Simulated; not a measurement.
# CH₄F₂Ge: inputs that go wrong

Aim: try 3 inputs for CH₄F₂Ge as typed, read how each ends, and find what has to change.

Method: the settings change from run to run; program: unnamed code, Gaussian basis.

## 1. The molecule

The structure was relaxed beforehand with PBE0-D4 in a triple-zeta def2 set.

SMILES `F[CH](F)[GeH3]`, 8 atoms, charge 0, spin multiplicity 1.

Atoms are counted from 1 here; the program's logs count them from 0.

Bond lengths: F1–C2 1.362 Å, C2–F3 1.362 Å, C2–Ge4 1.997 Å, C2–H5 1.096 Å, Ge4–H6 1.534 Å, Ge4–H7 1.532 Å, Ge4–H8 1.534 Å. Angles: F1–C2–F3 107.4°, F1–C2–Ge4 110.1°, F1–C2–H5 107.5°, F3–C2–Ge4 110.1°, F3–C2–H5 107.5°, Ge4–C2–H5 114.0°, C2–Ge4–H6 108.2°, C2–Ge4–H7 108.1°, C2–Ge4–H8 108.2°, H6–Ge4–H7 111.0°, H6–Ge4–H8 110.3°, H7–Ge4–H8 111.0°.

Coordinates:

| atom | x (Å) | y (Å) | z (Å) |
| --- | --- | --- | --- |
| F1 | 1.02198 | -0.76828 | 1.46192 |
| C2 | 0.96389 | -0.03888 | 0.31279 |
| F3 | 1.72301 | -0.68258 | -0.61742 |
| Ge4 | -0.92547 | 0.09807 | -0.31851 |
| H5 | 1.43884 | 0.92802 | 0.51277 |
| H6 | -1.74086 | 0.81614 | 0.76461 |
| H7 | -1.45187 | -1.32107 | -0.55258 |
| H8 | -0.93743 | 0.91138 | -1.61929 |

## 2. Input 1

in.yaml

```yaml
crystal:
  periodic: [false, false, false]
  atoms:
    - {symbol: F, position_ang: [0.720705, -0.510001, 0.988866]}
    - {symbol: C, position_ang: [0.665202, -0.001742, 0.199456]}
    - {symbol: F, position_ang: [1.226813, -0.490442, -0.405085]}
    - {symbol: Ge, position_ang: [-0.536591, 0.077262, -0.220557]}
    - {symbol: H, position_ang: [0.856717, 0.562888, 0.352898]}
    - {symbol: H, position_ang: [-1.239094, 0.468838, 0.462579]}
    - {symbol: H, position_ang: [-1.020680, -0.758078, -0.406075]}
    - {symbol: H, position_ang: [-0.554308, 0.562394, -0.958196]}
basis:
  gaussian: {orbitals: def2-SVP}
hamiltonian: {xc: {name: SVWN5}}
scf: {lower_state_search: off}
```

On the command line:

```console
dft run in.yaml --threads 2 --pin off --events-out ev --progress --plain --max-ram 4352MiB
```

The program printed:

```text
Functional definition: SVWN5
  name "SVWN5"
  cite "Dirac, Proc. Camb. Phil. Soc. 26, 376 (1930) doi:10.1017/S0305004100016108"
  cite "Slater, Phys. Rev. 81, 385 (1951) doi:10.1103/PhysRev.81.385"
  cite "Vosko, Wilk & Nusair, Can. J. Phys. 58, 1200 (1980) doi:10.1139/p80-159"
  exchange = slater_x
  correlation = vwn5_c
these checks for a lower state are left out or cut short: stability, starts, cluster_reference, orbital_swaps, neighbouring_geometries, increment
1037 factors; their error is unknown
mean field evaluation 1: about -62827.2384 eV, gradient 8.4e1 eV
mean field evaluation 2: about -62808.1152 eV, gradient 1.3e2 eV
mean field evaluation 4: about -62839.2767 eV, gradient 6.0e0 eV
mean field evaluation 8: about -62839.3112 eV, gradient 1.9e-1 eV
mean field evaluation 16: about -62839.2451 eV, gradient 6.8e-5 eV
mean field -62839.24513959 eV, -2309.2996649099 hartree, gradient 2.6e-6 eV, S^2 0.000000; 0 other end points of the search recorded, 0 dependent functions left out
reference -62839.24516864 eV, -2309.2996659773 hartree; 30, 30 occupied and 64, 64 virtual orbitals, 1037 factors
Total energy: -62839.24516864 eV, -2309.2996659773 hartree
Checks for a lower state left out: stability, starts, cluster_reference, orbital_swaps, neighbouring_geometries, increment
```

Run time: 0.6 s. Hardware: 2 threads of Arm Neoverse V1, shared host.

Diagnosis: It ended without an error, which proves nothing about the input. The geometry is squeezed well below its size. The shortest distance is 0.62 Å (C2–H5), against 1.10 Å in the relaxed molecule. Its coordinates are also moved off the relaxed structure. Its energy is no property of the relaxed molecule. To mend it, use the relaxed coordinates.

## 3. Input 2

in.yaml

```yaml
crystal:
  periodic: [false, false, false]
  atoms:
    - {symbol: F, position_ang: [1.021985, -0.768277, 1.461922]}
    - {symbol: C, position_ang: [0.963892, -0.038882, 0.312789]}
    - {symbol: F, position_ang: [1.723014, -0.682577, -0.617416]}
    - {symbol: Ge, position_ang: [-0.925474, 0.098066, -0.318512]}
    - {symbol: H, position_ang: [1.438844, 0.928018, 0.512773]}
    - {symbol: H, position_ang: [-1.740860, 0.816142, 0.764614]}
    - {symbol: H, position_ang: [-1.451869, -1.321067, -0.552584]}
    - {symbol: H, position_ang: [-0.937432, 0.911376, -1.619286]}
basis:
  gaussian: {orbitals: def2-SVPD, final_grid: {core_spheres: 1, valence_spheres: 1, degree: 3}}
hamiltonian: {xc: {name: PBE}}
accuracy: high
```

The command is unchanged.

The program printed (excerpt; [...] marks lines left out):

```text
Functional definition: PBE
  name "PBE"
  cite "Perdew, Burke & Ernzerhof, Phys. Rev. Lett. 77, 3865 (1996) doi:10.1103/PhysRevLett.77.3865"
  parent pbe
[...]
2759 factors; integrals over basis functions are off by at most 4.8e-9 eV
[...]
mean field -63101.98129037 eV, -2318.9550403620 hartree, gradient 2.6e-8 eV, S^2 0.000000; 9 other end points of the search recorded, 0 dependent functions left out
reference -63101.98129065 eV, -2318.9550403723 hartree; 30, 30 occupied and 106, 106 virtual orbitals, 2759 factors
Total energy: -63101.98129065 eV, -2318.9550403723 hartree
```

Run time: 35 s. Hardware: 2 threads of Arm Neoverse V1, shared host; peak memory 0.48 GiB.

Diagnosis: The run converged, but a converged run isn't a right one. The integration grid is far too coarse. Its energy carries the error of the grid. Fix: drop final_grid and take the default grid.

## 4. Input 3

in.yaml

```yaml
crystal:
  periodic: [false, false, false]
  atoms:
    - {symbol: F, position_ang: [1.024156, -0.934556, 1.471218]}
    - {symbol: C, position_ang: [0.902222, -0.097630, 0.283503]}
    - {symbol: F, position_ang: [1.897294, -0.509690, -0.585403]}
    - {symbol: Ge, position_ang: [-0.950354, 0.459623, -0.343555]}
    - {symbol: H, position_ang: [1.337761, 0.917936, 0.375021]}
    - {symbol: H, position_ang: [-1.877873, 0.895533, 0.895103]}
    - {symbol: H, position_ang: [-1.403319, -1.237867, -0.583230]}
    - {symbol: H, position_ang: [-0.905964, 0.814042, -1.602616]}
basis:
  gaussian: {orbitals: aug-pcseg-2, fitting: {mean_field: def2-universal-jkfit}}
hamiltonian: {xc: {name: wPBEh}}
relax: {f_tol: 0.0001, max_steps: 3}
```

Same command.

The program printed:

```text
Functional definition: wPBEh
  name "wPBEh"
  cite "Heyd, Scuseria & Ernzerhof, J. Chem. Phys. 118, 8207 (2003) doi:10.1063/1.1564060"
  cite "Krukau, Vydrov, Izmaylov & Scuseria, J. Chem. Phys. 125, 224106 (2006) doi:10.1063/1.2404663"
  cite "Heyd & Scuseria, J. Chem. Phys. 120, 7274 (2004) doi:10.1063/1.1668634"
  cite "Ernzerhof & Perdew, J. Chem. Phys. 109, 3313 (1998) doi:10.1063/1.476928"
  cite "Perdew, Burke & Ernzerhof, Phys. Rev. Lett. 77, 3865 (1996) doi:10.1103/PhysRevLett.77.3865"
  parent pbe
  parameter a = 0.25
  parameter omega = 0.11/bohr
  exchange = wpbe_x - a*pbe_x_sr(omega) + a*exact_x_sr(omega)
  correlation = pbe_c
567 factors; integrals over basis functions are off by at most 1.4e0 eV
567 factors; integrals over basis functions are off by at most 9.9e-6 eV
mean field evaluation 1: about -63040.0126 eV, gradient 3.3e1 eV
mean field evaluation 2: about -63039.1024 eV, gradient 4.1e1 eV
mean field evaluation 4: about -63041.8835 eV, gradient 2.0e0 eV
mean field evaluation 8: about -63041.8905 eV, gradient 4.4e-2 eV
mean field -63041.89046274 eV, -2316.7467431777 hartree, gradient 3.0e-5 eV, S^2 0.000000; 0 other end points of the search recorded, 0 dependent functions left out
the calculation of the forces begins
reference -63041.89052634 eV, -2316.7467455149 hartree; 30, 30 occupied and 259, 259 virtual orbitals, 567 factors
relax step   1: F+E_penalty+E_count = -63041.89046274 eV  Δ(F+E_penalty+E_count) = +0.000e0 eV  max|allowed force component| = 6.667e0 eV/Å  Δτ_max = 0.0000 Å  (27 SCF iters, accepted)
these checks for a lower state are left out or cut short: starts, cluster_reference, orbital_swaps, neighbouring_geometries, increment
567 factors; integrals over basis functions are off by at most 1.3e0 eV
567 factors; integrals over basis functions are off by at most 1.0e-5 eV
mean field evaluation 16: about -63043.2192 eV, gradient 1.4e1 eV
mean field -63043.72877078 eV, -2316.8142997519 hartree, gradient 2.1e-5 eV, S^2 0.000000; 0 other end points of the search recorded, 0 dependent functions left out
the calculation of the forces begins
reference -63043.72883267 eV, -2316.8143020262 hartree; 30, 30 occupied and 259, 259 virtual orbitals, 567 factors
relax step   2: F+E_penalty+E_count = -63043.72877078 eV  Δ(F+E_penalty+E_count) = -1.838e0 eV  max|allowed force component| = 2.264e0 eV/Å  Δτ_max = 0.1947 Å  (34 SCF iters, accepted)
these checks for a lower state are left out or cut short: starts, cluster_reference, orbital_swaps, neighbouring_geometries, increment
567 factors; integrals over basis functions are off by at most 1.2e0 eV
567 factors; integrals over basis functions are off by at most 1.0e-5 eV
mean field -63044.14889365 eV, -2316.8297389825 hartree, gradient 2.5e-5 eV, S^2 0.000000; 0 other end points of the search recorded, 0 dependent functions left out
the calculation of the forces begins
reference -63044.14895586 eV, -2316.8297412689 hartree; 30, 30 occupied and 259, 259 virtual orbitals, 567 factors
relax step   3: F+E_penalty+E_count = -63044.14889365 eV  Δ(F+E_penalty+E_count) = -4.201e-1 eV  max|allowed force component| = 9.607e-1 eV/Å  Δτ_max = 0.1815 Å  (35 SCF iters, accepted)
Error: geometry relaxation did not converge after 3 steps: max|allowed force component| = 9.61e-1 eV/Å (threshold 1.0e-4). Raise `relax.max_steps` over both its present limit and 3, loosen `relax.f_tol`, or start from a geometry closer to equilibrium. Where this run's directory can be resumed (`checkpoint.write`), a resume goes on for up to `relax.max_steps` more
```

It took 30 s on 2 threads of Arm Neoverse V1, shared host; peak memory 0.85 GiB.

Diagnosis: The run did not converge. The relaxation is allowed too few steps for its threshold. The start was also shaken off the relaxed geometry, so there is far to go. To mend it, raise relax.max_steps.

## 5. How the tries ended

| input | level | ended | cause | time |
| --- | --- | --- | --- | --- |
| 1 | SVWN5/def2-SVP | converged | the geometry is squeezed well below its size | 0.6 s |
| 2 | PBE/def2-SVPD | converged | the integration grid is far too coarse | 35 s |
| 3 | wPBEh/aug-pcseg-2 | not converged | the relaxation is allowed too few steps for its threshold | 30 s |

2 converged, 1 not converged. The dangerous case is the input that converges on a wrong geometry, charge, spin, basis or grid: often only a look at the input shows it.
